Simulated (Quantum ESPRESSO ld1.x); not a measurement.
# Ionising lead step by step, Pb to Pb³⁺

Aim: the successive ionisation energies of lead, each ion in the ground configuration that NIST lists, set against the tabulated values. Each value is a difference of total energies (Δ-SCF).

Method: scalar-relativistic Kohn-Sham, PBE, spin-unpolarised, spherical densities, point nucleus. Code: Quantum ESPRESSO ld1.x 7.5.

### 1 The system

```
element             : lead (Z = 82)
charges             : 0 to 3
first configuration : [Hg] 6p2
last configuration  : [Xe] 4f14 5d10 6s1
```

Outer shells as boxes (Hund's rule):

Pb
```
[Hg] core
6p [↑ ][↑ ][  ]
```

Pb³⁺
```
[Xe] core
4f [↑↓][↑↓][↑↓][↑↓][↑↓][↑↓][↑↓]
5d [↑↓][↑↓][↑↓][↑↓][↑↓]
6s [↑ ]
```

### 2 Pb, [Hg] 6p2

File ld1.in:

```fortran
 &input
    zed=82.0,
    iswitch=1,
    rel=1,
    dft='PBE',
    config='[Hg] 6p2',
    prefix='ld1',
    max_out_wfc=37,
    file_charge='ld1.rho',
 /
```

### 3 Pb⁺, [Hg] 6p1

ld1.in: that of step 2 with these lines changed.

```diff
@@ -5,3 +5,3 @@
     dft='PBE',
-    config='[Hg] 6p2',
+    config='[Hg] 6p1',
     prefix='ld1',
```

### 4 Pb²⁺, [Hg]

ld1.in: that of step 3 with these lines changed.

```diff
@@ -5,3 +5,3 @@
     dft='PBE',
-    config='[Hg] 6p1',
+    config='[Hg] 6p0 7s0',
     prefix='ld1',
```

### 5 Pb³⁺, [Xe] 4f14 5d10 6s1

ld1.in: that of step 4 with these lines changed.

```diff
@@ -5,3 +5,3 @@
     dft='PBE',
-    config='[Hg] 6p0 7s0',
+    config='[Xe] 4f14 5d10 6s1',
     prefix='ld1',
```

**Question.** What will these runs give? Wanted: for each run, species; configuration; Δ-SCF; −ε(HOMO); NIST; error.

**Answer**, as computed:

```
species  configuration  Δ-SCF (eV)  −ε(HOMO) (eV)      NIST (eV)  error (%)
     Pb       [Hg] 6p2       6.575          3.498   7.417 (exp.)      -11.3
    Pb⁺       [Hg] 6p1      13.445          9.856  15.032 (exp.)      -10.6
   Pb²⁺           [Hg]      32.410         27.443  31.937 (exp.)       +1.5
```

What this shows: Reference values: NIST Atomic Spectra Database, measured. Per unit of the charge left behind, the cost jumps most at Pb²⁺ ([Hg]): from 13.445 to 32.410 eV. There the highest level belongs to another shell. Against the measured or semi-empirical entries the Δ-SCF values err by -6.8 % on average (signed), at worst -11.3 % (Pb). Minus the highest eigenvalue gives 53 to 85 % of the Δ-SCF value along the ladder. Spin polarisation and multiplet splitting are left out, so open shells lie too high by an amount that depends on their filling. Spin-orbit splitting is averaged out at the scalar-relativistic level.

**Sources of the measured values.**

NIST Atomic Spectra Database reports: ionisation energy of Pb 7.41668 eV; ionisation energy of Pb²⁺ 31.9373 eV.

Timing: 4 timed runs behind this took 1.2 to 1.9 s of wall time each, on one thread (processor not recorded).
